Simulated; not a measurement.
**An interface of Au on CdSe**

Aim: for CdSe, strain Au to the base's plane, then build the interface, and read its line-up and energy.

Method: DFT LDA, scalar-relativistic, plane waves, PAW.

2 further runs of the same task are left out: 2 set aside as unsound or not needed.

## Step 1: The structure to begin with

Symmetry: P6_3mc, No. 186, hexagonal system. Conventional cell: a = 4.247 Å, b = 4.247 Å, c = 6.943 Å, α = 90.00°, β = 90.00°, γ = 120.00°. Cd (site symmetry 3m) has 4 Se at 2.60 to 2.61 Å as nearest neighbours. Se (site symmetry 3m) is surrounded by 4 Cd at 2.60 to 2.61 Å.

Structure file:

```
CELL_PARAMETERS angstrom
4.24743 0.00000 0.00000
-2.12372 3.67839 0.00000
0.00000 0.00000 6.94253
ATOMIC_POSITIONS crystal
Cd 0.66667 0.33333 0.50030
Cd 0.33333 0.66667 0.00030
Se 0.66667 0.33333 0.87556
Se 0.33333 0.66667 0.37556
```

It goes back to an entry of the Materials Project.

It is the result of an earlier relaxation at this level (volume 27.12 Å³/atom; gap on the mesh: 0.46 eV).

## Step 2: The bulk's band edges

Contents of input.yaml:

```yaml
crystal:
  lattice:
    - [4.2474338879, 0.0, 0.0]
    - [-2.123716944, 3.6783856479, 0.0]
    - [0.0, 0.0, 6.9425304384]
  atoms:
    - { symbol: Cd, position: [0.6666666667, 0.3333333333, 0.50029644] }
    - { symbol: Cd, position: [0.3333333333, 0.6666666667, 1.00029644] }
    - { symbol: Se, position: [0.6666666667, 0.3333333333, 0.87556356] }
    - { symbol: Se, position: [0.3333333333, 0.6666666667, 0.37556356] }
basis:
  ecutwfc: 420
kpoints:
  mp_grid: { grid: [12, 12, 6] }
  band_path: { path: [VBM, CBM], npoints: 2 }
hamiltonian:
  xc: lda
scf:
  occupations: { method: gaussian, width: 0.02 }
output:
  forces: true
  stress: true
  eigenvalues: true
```

The run is started by

```bash
$ dft run input.yaml --threads 8 --pin off --max-ram 20480MiB --backend cpu --events-out ev --progress --plain --runs-dir out
```

Output, cut to the lines that bear on the results:

```text
Warning: RAYON_NUM_THREADS=8 ignored (pool sized by the plan → 8); use --threads N
[...]
Pseudopotentials: kind: paw
Pseudopotential: Cd, paw, valence charge 20, recommended cutoff 420 eV (normal), Cd.paw
Pseudopotential: Se, paw, valence charge 16, recommended cutoff 420 eV (normal), Se.paw
Functional definition: SPW92
[...]
Crystal: 4 atoms, lattice volume = 108.468 Å³
Basis set: ecut = 420 eV, 2093 PW (Γ)
Bands: 44, of which v1, the nominal top of the filled ones, is band 36 counted from 1 (35 counted from 0)
Symmetry: 12 space group operations
Space group: P63mc (ITA 186), of the structure as read, at distance tolerance 4.8e-5 Å
k-points: 76 of 864 (time reversal used)
[...]
SCF iter   1: F=—  HF=-27004.482629 eV  |F-HF|=—  |Δ(HF+E_count)|=         —  Δρ=7.15e-3  dr2=4.12e-2  ethr=1.77e-3  ⟨swp⟩=6.5  Hψ=12525  notcnv=0  defer=1
[...]
SCF iter   7: F=-27004.469873 eV  HF=-27004.469873 eV  |F-HF|=1.71e-8  |Δ(HF+E_count)|=   3.73e-8  Δρ=4.74e-6  dr2=3.81e-8  ethr=1.39e-10  ⟨swp⟩=8.4  Hψ=14853  notcnv=0
[...]
NSCF: frozen V_eff on 28 k-points
NSCF: frozen V_eff on 28 k-points
NSCF: frozen V_eff on 9 k-points
NSCF: frozen V_eff on 3 k-points
NSCF: frozen V_eff on 3 k-points
NSCF: frozen V_eff on 3 k-points
NSCF: frozen V_eff on 3 k-points
NSCF: frozen V_eff on 3 k-points
NSCF: frozen V_eff on 3 k-points
NSCF: frozen V_eff on 3 k-points
SCF converged after 7 iterations
Free energy (F): -27004.469873 eV
[...]
E sigma→0 (E₀):  -27004.469873 eV
Fermi energy:    7.933643 eV
[...]
--- Forces (eV/Å), atoms counted from 1 ---
  atom   1  Cd    -0.00000000     0.00000000    -0.00123819
  atom   2  Cd     0.00000000    -0.00000000    -0.00123819
  atom   3  Se    -0.00000000     0.00000000     0.00124675
  atom   4  Se     0.00000000    -0.00000000     0.00124675
[...]
--- Stress (GPa, compression-positive) ---
       -0.009076      -0.000000      -0.000000
       -0.000000      -0.009076      -0.000000
        0.000000       0.000000      -0.005596
  P = ⅓ Tr σ = -0.0079 GPa (-0.079 kbar)
--- Band table (eV; the first three rows and the last of 76) ---
[...]
```

It took 6.2 s on 8 threads of Arm Neoverse V2, shared host; peak memory 0.64 GiB.

It gives the reference energy and the valence top over the mean potential, needed to line up the bands later. Its energy with the smearing taken to zero: -6751.1175 eV/atom.

## Step 3: Au strained to the base's plane

The (211) plane of Au is fitted to the (100) plane of CdSe, a strain of -1.0 % along x and -1.1 % along y; the third vector and the atoms relax.

Contents of input.yaml:

```yaml
crystal:
  lattice:
    - [6.9425304384, 0.0, 0.0]
    - [0.0, 8.4948677759, 0.0]
    - [2.3141768128, 1.415811296, 0.836890306]
  atoms:
    - { symbol: Au, position: [0.0, 0.6666666667, 0.0] }
    - { symbol: Au, position: [0.0, 0.3333333333, 0.0] }
    - { symbol: Au, position: [0.0, 0.0, 0.0] }
basis:
  ecutwfc: 420
kpoints:
  mp_grid: { grid: [5, 4, 40] }
hamiltonian:
  xc: lda
scf:
  occupations: { method: gaussian, width: 0.1 }
output:
  forces: true
  stress: true
  eigenvalues: true
relax:
  adjacent_minimum: "off"
  f_tol: 0.01
  max_steps: 50
  cell: { fix: [a, b, gamma], stress_tol: 0.1 }
```

The run is started by

```bash
$ dft run input.yaml --threads 8 --pin off --max-ram 20480MiB --backend cpu --events-out ev --progress --plain --runs-dir out
```

Output:

```text
Warning: RAYON_NUM_THREADS=8 ignored (pool sized by the plan → 8); use --threads N
basis.fft_grid_basis auto: the FFT boxes are laid along the combinations [[1, 0, -2], [1, 1, -3], [0, 0, 1]] of the cell's own vectors, 4.022, 4.934 and 2.839 Å long. The dense box has 27×40×20 points. Along the cell's own vectors, as sized, it would have 48×60×20, 2.67 times as many. Of the 6 symmetry operations that the crystal satisfies within crystal.symmetry.tolerance (time reversal apart; of a slab, those that keep its plane) the dense box along the cell's own vectors carries 6, and the one as laid loses 4 of those. basis.fft_grid_basis: typed keeps the cell's own vectors: state it where this run's energies or levels are differenced outside the engine with another run's, or held beside a run that keeps those vectors.
Engine: dft, aarch64-unknown-linux-gnu
[... 1 set-up line as earlier in the session ...]
Pseudopotential: Au, paw, valence charge 19, recommended cutoff 420 eV (normal), Au.paw
[... 1 set-up line as earlier in the session ...]
  exchange = slater_x
  correlation = pw_c
Crystal: 3 atoms, lattice volume = 49.356 Å³
Basis set: ecut = 420 eV, 981 PW (Γ), FFT grids on a1−2a3, a1+a2−3a3, a3
Bands: 35, of which v1, the nominal top of the filled ones, is band 29 counted from 1 (28 counted from 0)
Symmetry: 6 space group operations
Space group: C2/m (ITA 12), of the structure as read, at distance tolerance 3.7e-5 Å
k-points: 402 of 800
Non-local potential: Au, projectors of the file, l = 0: 3, l = 1: 2, l = 2: 2, l = 3: 1
PAW form: soft (Blöchl's): semilocal exchange-correlation on the pseudo side does not see the compensation charge
PAW frozen core: Au, regenerated for the run's functional, and the local potential with it (the file was generated under x = pbe(κ = 0.804, μ = 0.2195149727645171), c = pbe(β = 0.06672455060314922))
PAW one-centre angular grid: Au, 590 points (default); XC on 64 Gauss nodes
Initial density: superposition of atomic densities (neutral atoms: chi_scale 0, normalization atom), corrected by the library's trained network
Initial wavefunctions: pseudopotential atomic-orbital guess
Functional: x = slater, c = lda
SCF iter   1: F=—  HF=-38594.859685 eV  |F-HF|=—  |Δ(HF+E_count)|=         —  Δρ=8.07e-3  dr2=2.02e-2  ethr=1.77e-3  ⟨swp⟩=5.5  Hψ=47973  notcnv=0  defer=107
preconditioner: auto → Kerker (q_TF=auto, 2.795 Å⁻¹)  [metal: Δε(μ)=0.033 eV  Ē_g=11.527 eV  σ=0.100 eV  W_gap=0.18  n_scr=18 (ndim 8)  ℏωp=30.4 eV  f_vac=0.000  D(μ)=0.94/eV (n_scr^D=6)]
SCF iter   2: F=—  HF=-38594.855844 eV  |F-HF|=—  |Δ(HF+E_count)|=   3.84e-3  Δρ=3.89e-3  dr2=3.83e-3  ethr=3.54e-5  ⟨swp⟩=2.1  Hψ=23886  notcnv=0  defer=153
SCF iter   3: F=—  HF=-38594.854454 eV  |F-HF|=—  |Δ(HF+E_count)|=   1.39e-3  Δρ=5.84e-4  dr2=5.28e-5  ethr=6.72e-6  ⟨swp⟩=2.0  Hψ=18110  notcnv=0  defer=153
SCF iter   4: F=—  HF=-38594.854444 eV  |F-HF|=—  |Δ(HF+E_count)|=   9.97e-6  Δρ=6.80e-5  dr2=1.14e-6  ethr=9.26e-8  ⟨swp⟩=2.0  Hψ=22354  notcnv=0  defer=153
iter 5 did not close the SCF: its close was put off for the readings that it lacked (scf_convergence_deferred on its scf_iter line)
SCF iter   5: F=-38594.854444 eV  HF=-38594.854444 eV  |F-HF|=9.36e-9  |Δ(HF+E_count)|=   3.79e-8  Δρ=1.03e-5  dr2=4.34e-8  ethr=2.00e-9  ⟨swp⟩=2.9  Hψ=27605  notcnv=0  defer=153
SCF iter   6: F=-38594.854444 eV  HF=-38594.854444 eV  |F-HF|=5.02e-10  |Δ(HF+E_count)|=   4.23e-9  Δρ=2.06e-6  dr2=1.89e-9  ethr=7.61e-11  ⟨swp⟩=4.7  Hψ=47680  notcnv=0
SCF 1 converged in 6 iterations: F = -38594.854444 eV  dr2 = 1.89e-9
relax step   1: F+E_penalty+E_count = -38594.85444352 eV  Δ(F+E_penalty+E_count) = +0.000e0 eV  max|allowed force component| = 7.152e-25 eV/Å  Δτ_max = 0.0000 Å  P = +1.573 GPa  Ω = 49.356 Å³  fix = [a, b, gamma]  reactions: a +1.834, b +2.611 GPa; gamma +0.040 GPa/rad  (6 SCF iters, dr2 threshold 1.00e-7 eV, accepted)
Crystal: 3 atoms, lattice volume = 49.485 Å³
Basis set: ecut = 420 eV, 985 PW (Γ), FFT grids on a1−2a3, a1+a2−3a3, a3
Initial density: handed on by an earlier stage of this run
Initial wavefunctions: those handed on with the density
iter 1 solved again at ethr=1.01e-7 eV; its pass at ethr=3.10e-3 eV (dr2=5.78e-5 eV) is discarded
SCF iter   1: F=—  HF=-38594.855593 eV  |F-HF|=—  |Δ(HF+E_count)|=         —  Δρ=6.69e-4  dr2=6.96e-5  ethr=1.01e-7  ⟨swp⟩=2.3  Hψ=72481  notcnv=0
preconditioner: auto → Kerker (q_TF=auto, 2.793 Å⁻¹)  [metal: Δε(μ)=0.014 eV  Ē_g=11.539 eV  σ=0.100 eV  W_gap=0.08  n_scr=18 (ndim 8)  ℏωp=30.3 eV  f_vac=0.000  D(μ)=0.89/eV (n_scr^D=6)]
SCF iter   2: F=—  HF=-38594.855576 eV  |F-HF|=—  |Δ(HF+E_count)|=   1.71e-5  Δρ=3.71e-4  dr2=2.25e-5  ethr=1.01e-7  ⟨swp⟩=1.0  Hψ=14070  notcnv=0
SCF iter   3: F=-38594.855568 eV  HF=-38594.855568 eV  |F-HF|=4.90e-9  |Δ(HF+E_count)|=   7.39e-6  Δρ=2.63e-5  dr2=1.57e-7  ethr=5.26e-10  ⟨swp⟩=3.8  Hψ=66663  notcnv=0
SCF 2 converged in 3 iterations: F = -38594.855568 eV  dr2 = 1.57e-7
relax step   2: F+E_penalty+E_count = -38594.85556818 eV  Δ(F+E_penalty+E_count) = -1.125e-3 eV  max|allowed force component| = 7.029e-25 eV/Å  Δτ_max = 0.0000 Å  P = +1.039 GPa  Ω = 49.485 Å³  energy of the carried Pulay correction = -3.479e-5 eV  fix = [a, b, gamma]  reactions: a +1.376, b +1.956 GPa; gamma +0.012 GPa/rad  (3 SCF iters, dr2 threshold 3.00e-7 eV, accepted)
Crystal: 3 atoms, lattice volume = 49.378 Å³
Basis set: ecut = 420 eV, 979 PW (Γ), FFT grids on a1−2a3, a1+a2−3a3, a3
iter 1 solved again at ethr=8.53e-8 eV; its pass at ethr=3.10e-3 eV (dr2=4.86e-5 eV) is discarded
SCF iter   1: F=—  HF=-38594.855590 eV  |F-HF|=—  |Δ(HF+E_count)|=         —  Δρ=4.89e-4  dr2=3.77e-5  ethr=8.53e-8  ⟨swp⟩=2.9  Hψ=72612  notcnv=0
preconditioner: auto → Kerker (q_TF=auto, 2.794 Å⁻¹)  [metal: Δε(μ)=0.003 eV  Ē_g=11.555 eV  σ=0.100 eV  W_gap=0.02  n_scr=18 (ndim 8)  ℏωp=30.4 eV  f_vac=0.000  D(μ)=0.87/eV (n_scr^D=6)]
SCF iter   2: F=—  HF=-38594.855583 eV  |F-HF|=—  |Δ(HF+E_count)|=   7.41e-6  Δρ=2.73e-4  dr2=1.20e-5  ethr=6.61e-8  ⟨swp⟩=1.0  Hψ=14070  notcnv=0
SCF iter   3: F=-38594.855580 eV  HF=-38594.855580 eV  |F-HF|=8.59e-9  |Δ(HF+E_count)|=   2.94e-6  Δρ=1.94e-5  dr2=9.00e-8  ethr=4.58e-10  ⟨swp⟩=3.4  Hψ=63715  notcnv=0
SCF 3 converged in 3 iterations: F = -38594.855580 eV  dr2 = 9.00e-8
relax step   3: F+E_penalty+E_count = -38594.85557999 eV  Δ(F+E_penalty+E_count) = -1.181e-5 eV  max|allowed force component| = 7.009e-25 eV/Å  Δτ_max = 0.0000 Å  P = +1.460 GPa  Ω = 49.378 Å³  energy of the carried Pulay correction = -4.812e-6 eV  fix = [a, b, gamma]  (3 SCF iters, dr2 threshold 2.61e-7 eV, rejected (line search))
Crystal: 3 atoms, lattice volume = 49.452 Å³
Basis set: ecut = 420 eV, 983 PW (Γ), FFT grids on a1−2a3, a1+a2−3a3, a3
iter 1 solved again at ethr=1.10e-7 eV; its pass at ethr=3.10e-3 eV (dr2=6.30e-5 eV) is discarded
SCF iter   1: F=—  HF=-38594.855724 eV  |F-HF|=—  |Δ(HF+E_count)|=         —  Δρ=2.42e-4  dr2=1.01e-5  ethr=1.10e-7  ⟨swp⟩=3.0  Hψ=64523  notcnv=0
preconditioner: auto → Kerker (q_TF=auto, 2.794 Å⁻¹)  [metal: Δε(μ)=0.009 eV  Ē_g=11.544 eV  σ=0.100 eV  W_gap=0.05  n_scr=18 (ndim 8)  ℏωp=30.3 eV  f_vac=0.000  D(μ)=0.88/eV (n_scr^D=6)]
SCF iter   2: F=—  HF=-38594.855725 eV  |F-HF|=—  |Δ(HF+E_count)|=   3.08e-7  Δρ=1.34e-4  dr2=3.02e-6  ethr=1.77e-8  ⟨swp⟩=1.1  Hψ=14113  notcnv=0
SCF iter   3: F=—  HF=-38594.855725 eV  |F-HF|=—  |Δ(HF+E_count)|=   4.86e-8  Δρ=9.36e-6  dr2=2.16e-8  ethr=5.30e-9  ⟨swp⟩=2.5  Hψ=23177  notcnv=0
SCF iter   4: F=—  HF=-38594.855725 eV  |F-HF|=—  |Δ(HF+E_count)|=   2.42e-9  Δρ=3.22e-6  dr2=2.35e-9  ethr=3.78e-11  ⟨swp⟩=2.5  Hψ=21256  notcnv=0
SCF iter   5: F=-38594.855725 eV  HF=-38594.855725 eV  |F-HF|=4.37e-11  |Δ(HF+E_count)|=  3.42e-10  Δρ=4.65e-7  dr2=1.00e-10  ethr=1.00e-12  ⟨swp⟩=2.7  Hψ=50651  notcnv=0
SCF 4 converged in 5 iterations: F = -38594.855725 eV  dr2 = 1.00e-10
relax step   4: F+E_penalty+E_count = -38594.85572464 eV  Δ(F+E_penalty+E_count) = -1.565e-4 eV  max|allowed force component| = 7.015e-25 eV/Å  Δτ_max = 0.0000 Å  P = +1.167 GPa  Ω = 49.452 Å³  energy of the carried Pulay correction = -2.535e-5 eV  fix = [a, b, gamma]  reactions: a +1.519, b +1.992 GPa; gamma -0.003 GPa/rad  (5 SCF iters, accepted)
Initial wavefunctions: pseudopotential atomic-orbital guess (no wavefunctions were taken with the density)
iter 1 solved again at ethr=2.12e-9 eV; its pass at ethr=3.10e-3 eV (dr2=1.21e-6 eV) is discarded
SCF iter   1: F=—  HF=-38594.855739 eV  |F-HF|=—  |Δ(HF+E_count)|=         —  Δρ=1.79e-4  dr2=3.43e-7  ethr=2.12e-9  ⟨swp⟩=4.1  Hψ=94738  notcnv=0
SCF iter   2: F=—  HF=-38594.855745 eV  |F-HF|=—  |Δ(HF+E_count)|=   5.58e-6  Δρ=9.10e-5  dr2=8.90e-8  ethr=6.02e-10  ⟨swp⟩=1.0  Hψ=14070  notcnv=0
SCF iter   3: F=-38594.855746 eV  HF=-38594.855746 eV  |F-HF|=0.00e0  |Δ(HF+E_count)|=   1.88e-6  Δρ=2.83e-7  dr2=1.30e-11  ethr=1.00e-12  ⟨swp⟩=4.7  Hψ=59790  notcnv=0
SCF 5 converged in 3 iterations: F = -38594.855746 eV  dr2 = 1.30e-11
relax step   5: F+E_penalty+E_count = -38594.85574647 eV  Δ(F+E_penalty+E_count) = -2.183e-5 eV  max|allowed force component| = 5.530e-25 eV/Å  Δτ_max = 0.0000 Å  P = +1.166 GPa  Ω = 49.452 Å³  fix = [a, b, gamma]  reactions: a +1.519, b +1.992 GPa; gamma -0.003 GPa/rad  stress off target by 1.88e-2 GPa on what of the cell is left free  SCF on the basis re-selected at this cell (its energy is not comparable with the rows above)  (3 SCF iters)
basis re-selected at this cell: Δ(F+E_penalty+E_count) = -2.183e-5 eV, ΔP = -0.000 GPa vs the last step (what re-selecting the basis moved, of the pressure what is left beyond the Pulay correction that the steps carried, after the strain that the cell walked since its last selection, with what the two solves' SCF thresholds leave and, on support functions, any second-order correction that the steps lacked; it is no measure of the basis error at this ecutwfc). This SCF's stress stands 1.88e-2 GPa from its target on what of the cell is left free (relax.cell.stress_tol is 1.00e-1 GPa) and its largest allowed force component is 5.53e-25 eV/Å (relax.f_tol is 1.00e-2 eV/Å): within both
SCF converged after 3 iterations
Free energy (F): -38594.855746 eV
Harris-Foulkes:  -38594.855746 eV  (|F-HF|=0.00e0)
Internal energy: -38594.851369 eV  (E = F + TS)
E sigma→0 (E₀):  -38594.853558 eV
Entropy (-TS):   -0.004378 eV (-1.459 meV/atom)
Fermi energy:    21.230101 eV
--- Per-component energies (eV) ---
  E_band       = -598.053461
  E_kinetic    = 1817.183514
  E_local      = -4982.792937  (includes V_loc(G=0)·N_el)
  E_nonlocal   = 243.939198
  E_hartree    = 2125.623166
  E_xc         = -681.352015
  E_vxc        = -826.635354  (∫ρ·V_xc dr)
  E_paw        = -28270.254684  (= ΣΔE_a)
  E_vpaw       = -1100.998362  (= ΣTr[D̂ρ^β])
  E_aug_tail   = 0.004071  (compensation charges beyond the density's cutoff)
  E_ewald      = -8848.769836
  E_core_change = 1.568153  (= ΣΔE_core)
  E_smearing   = -0.004378  (= −TS)
  E_closure    = 0.000000  (closes the sum)
  Σ components = -38594.855746   (vs F -38594.855746, Δ=0.00e0)
--- Forces (eV/Å), atoms counted from 1 ---
  atom   1  Au     0.00000000     0.00000000    -0.00000000
  atom   2  Au     0.00000000     0.00000000     0.00000000
  atom   3  Au     0.00000000     0.00000000     0.00000000
  max |Σ_I F_I| component: 8.30e-25 eV/Å
--- Stress (GPa, compression-positive) ---
        1.518625       0.003498       0.011790
        0.003498       1.991643      -0.014033
        0.011790      -0.014033      -0.011526
  P = ⅓ Tr σ = 1.1662 GPa (11.662 kbar)
--- Band table (eV; the first three rows and the last of 402) ---
  k-point 0: bands = ["-84.5203", "-84.5030", "-84.5030", "-35.9053", "-35.9053", "-35.8923", "-35.8923", "-35.7971", "-35.7971", "-35.7310", "-35.7302", "-35.7285", "10.8845", "14.7045", "14.7045", "15.5480", "15.5480", "16.1425", "16.4014", "16.4144", "16.5884", "16.5884", "17.8332", "17.8794", "17.8794", "18.0762", "18.7475", "18.7475", "23.3829", "23.3829", "27.8116", "27.8116", "28.7124", "28.7124", "35.6191"]
  k-point 1: bands = ["-84.5197", "-84.5043", "-84.5022", "-35.9275", "-35.9120", "-35.8756", "-35.8677", "-35.8083", "-35.7857", "-35.7416", "-35.7322", "-35.7308", "11.0578", "14.4570", "14.8731", "15.1369", "15.7476", "16.0856", "16.2332", "16.4645", "16.4683", "17.1426", "17.5410", "17.7784", "18.0850", "18.2020", "18.4795", "19.0766", "22.1510", "24.7092", "25.9001", "28.2956", "29.2881", "30.1981", "34.0202"]
  k-point 2: bands = ["-84.5180", "-84.5060", "-84.5020", "-35.9436", "-35.9169", "-35.8538", "-35.8335", "-35.8176", "-35.7759", "-35.7713", "-35.7382", "-35.7371", "11.5568", "14.2742", "14.6130", "14.7276", "15.8647", "15.9408", "16.2190", "16.6015", "16.6211", "17.2469", "17.6430", "17.6692", "18.1386", "18.3553", "18.5187", "19.3094", "21.0164", "23.7167", "26.6891", "28.5650", "30.1234", "32.4909", "32.6841"]
  k-point 401: bands = ["-84.5093", "-84.5092", "-84.5077", "-35.9521", "-35.9249", "-35.8730", "-35.7914", "-35.7843", "-35.7732", "-35.7676", "-35.7592", "-35.7591", "13.5446", "13.5710", "13.7540", "14.9980", "16.2254", "16.3956", "16.5318", "16.5551", "16.9539", "17.0946", "17.7384", "17.8518", "17.9220", "18.6394", "18.8176", "18.9213", "19.1103", "19.3546", "27.0804", "28.1670", "34.8343", "35.4145", "35.5540"]
--- Relaxed structure (4 steps of the walk, 3 accepted, 1 SCFs on fresh bases) ---
  F+E_penalty+E_count = -38594.85574647 eV   max|allowed force component| = 5.530e-25 eV/Å   (the final SCF, on the basis selected at the relaxed cell)
  cell:  # Å, volume = 49.4520 Å³
    - [6.942356778516672, 3.042030568390586e-5, 0.04910444958188802]
    - [3.722223140109056e-5, 8.49486125561658, -0.010525039808382023]
    - [2.320044446789522, 1.4147834522851446, 0.8531910994624833]
  atoms:
    - { symbol: Au, position: [-4.336808689942018e-19, 0.6666666666666667, 0.0] }
    - { symbol: Au, position: [-2.168404344971009e-19, 0.33333333333333337, 0.0] }
    - { symbol: Au, position: [2.549630703142732e-36, -2.9035115647272307e-36, 1.5981202562393086e-36] }
```

Wall time 16 s (8 threads of Arm Neoverse V2, shared host); peak memory 0.79 GiB.

Step by step:

| step | E - E(step 1) (eV/cell) | largest force component (eV/Å) | pressure (GPa) | volume (Å³) |
| --- | --- | --- | --- | --- |
| 1 | 0.0000 | 0.0000 | 1.57 | 49.36 |
| 2 | -0.0011 | 0.0000 | 1.04 | 49.49 |
| 3 | -0.0011 | 0.0000 | 1.46 | 49.38 |
| 4 | -0.0013 | 0.0000 | 1.17 | 49.45 |
| 5 | -0.0013 | 0.0000 | 1.17 | 49.45 |

Step 1 is the start. Step 5 repeats the geometry before it on a plane-wave basis chosen anew for that cell, so its energy need not be comparable with the rows above. Step 3 was tried and not accepted.

|  | before | after | change |
| --- | --- | --- | --- |
| a (Å) | 6.943 | 6.943 | 0.0 % |
| b (Å) | 8.495 | 8.495 | 0.0 % |
| c (Å) | 2.839 | 2.848 | +0.3 % |
| α (°) | 60.09 | 60.24 | +0.3 % |
| β (°) | 35.40 | 35.25 | -0.4 % |
| volume (Å³/atom) | 16.45 | 16.48 | +0.2 % |
| shortest distance (Å) | 2.832 | 2.832 | 0.0 % |
| space group (0.01 Å) | C2/m | C2/m | same |

## Step 4: Changed: ecutwfc 700 eV, occupations.width 0.001, lower_state_search off

Contents of input.yaml:

```yaml
crystal:
  lattice:
    - [6.9423567785, 3.04203e-05, 0.0491044496]
    - [3.72222e-05, 8.4948612556, -0.0105250398]
    - [2.3200444468, 1.4147834523, 0.8531910995]
  atoms:
    - { symbol: Au, position: [0.0, 0.6666666667, 0.0] }
    - { symbol: Au, position: [0.0, 0.3333333333, 0.0] }
    - { symbol: Au, position: [0.0, 0.0, 0.0] }
basis:
  ecutwfc: "700 eV"
kpoints:
  mp_grid: { grid: [5, 4, 40] }
hamiltonian:
  xc: lda
scf:
  occupations: { method: gaussian, width: 0.001 }
  lower_state_search: "off"
output:
  forces: true
  eigenvalues: true
  stress: true
```

The run is started by

```bash
$ dft run input.yaml --threads 8 --pin off --max-ram 20480MiB --backend cpu --events-out ev --progress --plain --runs-dir out
```

Output, cut to the lines that bear on the results:

```text
Warning: RAYON_NUM_THREADS=8 ignored (pool sized by the plan → 8); use --threads N
[...]
[... 3 set-up lines as earlier in the session ...]
[...]
Crystal: 3 atoms, lattice volume = 49.452 Å³
Basis set: ecut = 700 eV, 2075 PW (Γ), FFT grids on a1−2a3, a1+a2−3a3, a3
Bands: 35, of which v1, the nominal top of the filled ones, is band 29 counted from 1 (28 counted from 0)
[... 1 set-up line as earlier in the session ...]
Space group: P-1 (ITA 2), of the structure as read, at distance tolerance 3.7e-5 Å
k-points: 402 of 800
[...]
SCF iter   1: F=—  HF=-38594.862513 eV  |F-HF|=—  |Δ(HF+E_count)|=         —  Δρ=8.09e-3  dr2=2.06e-2  ethr=1.77e-3  ⟨swp⟩=5.3  Hψ=49810  notcnv=0
[...]
SCF iter   6: F=-38594.857331 eV  HF=-38594.857331 eV  |F-HF|=5.09e-10  |Δ(HF+E_count)|=   4.45e-9  Δρ=2.00e-6  dr2=1.63e-9  ethr=6.16e-11  ⟨swp⟩=4.0  Hψ=43794  notcnv=0
[...]
SCF converged after 6 iterations
Free energy (F): -38594.857331 eV
[...]
E sigma→0 (E₀):  -38594.857330 eV
Entropy (-TS):   -0.000001 eV (-0.000 meV/atom)
Fermi energy:    21.217490 eV
[...]
--- Forces (eV/Å), atoms counted from 1 ---
  atom   1  Au     0.00000000    -0.00000000    -0.00000000
  atom   2  Au     0.00000000     0.00000000     0.00000000
  atom   3  Au     0.00000000     0.00000000     0.00000000
[...]
--- Stress (GPa, compression-positive) ---
        1.448058      -0.004217       0.040656
       -0.004216       2.030347      -0.034453
        0.040656      -0.034452      -0.026358
  P = ⅓ Tr σ = 1.1507 GPa (11.507 kbar)
--- Band table (eV; the first three rows and the last of 402) ---
[...]
```

It took 6.4 s on 8 threads of Arm Neoverse V2, shared host; peak memory 1.2 GiB.

| run | ending | energy change | pressure (GPa) | gap (eV) | force (eV/Å) | cycles | time |
| --- | --- | --- | --- | --- | --- | --- | --- |
| step 3 | converged | 0 | 1.2 | 0.00 | 0.00 | - | 16 s |
| variant | converged | -1.3 meV/atom (σ→0) | 1.2 | 0.00 | 0.00 | 6 | 6.4 s |

Changing the cutoff, smearing and search for lower states moves the energy by -1.3 meV/atom (σ→0 values).

The pressure that remains comes from the held plane.

(Part 1 of 2 ends here.)
